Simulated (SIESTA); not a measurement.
## CuCl4 under changes of volume

One of the cells (25.276 Å³/atom); the others are scaled copies at fixed shape and fractional positions:

```xyz
5
Lattice="-2.4487 2.4487 5.2693 2.4487 -2.4487 5.2693 2.4487 2.4487 -5.2693" Properties=species:S:1:pos:R:3 pbc="T T T"
Cu    0.0000    0.0000    0.0000
Cl    1.2350   -1.2350    6.6498
Cl   -1.2350    1.2350    6.6498
Cl    1.2350    1.2350    3.8888
Cl    1.2137    1.2137   -1.3805
```

The cell comes from a database or a generator and needn't be the stable form of this composition.

* Program: SIESTA 5.4.2
* Functional: PBEsol
* Potentials or basis: PseudoDojo 0.4 standard (PBEsol files)
* Basis: DZP (energy shift 0.003 Ry; two zetas on semicore shells)
* Grid cutoff: 800 Ry
* Energy shift: 0.003 Ry
* k mesh: 8 × 8 × 8
* Occupations: fermi-dirac, width 0.05 eV
* Spin: no spin polarisation

| volume (Å³/atom) | energy over the lowest point (meV/atom) | pressure (GPa) | largest force (eV/Å) |
| --- | --- | --- | --- |
| 23.293 | 0.00 | -0.5 | 0.528 |
| 23.789 | 3.24 | -1.4 | 0.353 |
| 24.285 | 8.93 | -2.1 | 0.193 |
| 25.276 | 26.46 | -3.3 | 0.091 |
| 25.771 | 37.80 | -3.8 | 0.214 |
| 26.267 | ? | ? | ? |

What does the run at 26.267 Å³/atom give?

Energy over the lowest point 50.57 meV/atom; pressure -4.2 GPa; largest force 0.329 eV/Å.

Worked out: A Birch-Murnaghan fit of order 3 (a polynomial in V^(-2/3)) to the other rows has its minimum at 22.97 Å³/atom, just outside them, with B0 = V·E''(V) = 45 GPa and B' = 5.0 at fixed shape and positions, which overstates the stiffness. It gives 50.60 meV/atom at 26.267 Å³/atom, against the run's 50.57, and -dE/dV = -4.3 GPa, against -4.2.

Energies are extrapolated to zero smearing.

Caveats: short orbitals over semicore shells can move pressures by several GPa; the basis of atomic orbitals isn't converged, which shifts pressures, moduli and gaps; an odd number of electrons without spin polarisation forces a metal; a magnetic or distorted state may lie lower; the run has no spin polarisation.

Time and hardware: 6 timed runs behind this (PBEsol single point; inputs of 5 atoms) needed 58 to 63 s of wall time each (median 59 s), on one thread of Arm Neoverse V2. Launch command of the longest: `siesta < CuCl4.fdf > CuCl4.out 2>&1`. The hosts were shared with other jobs.
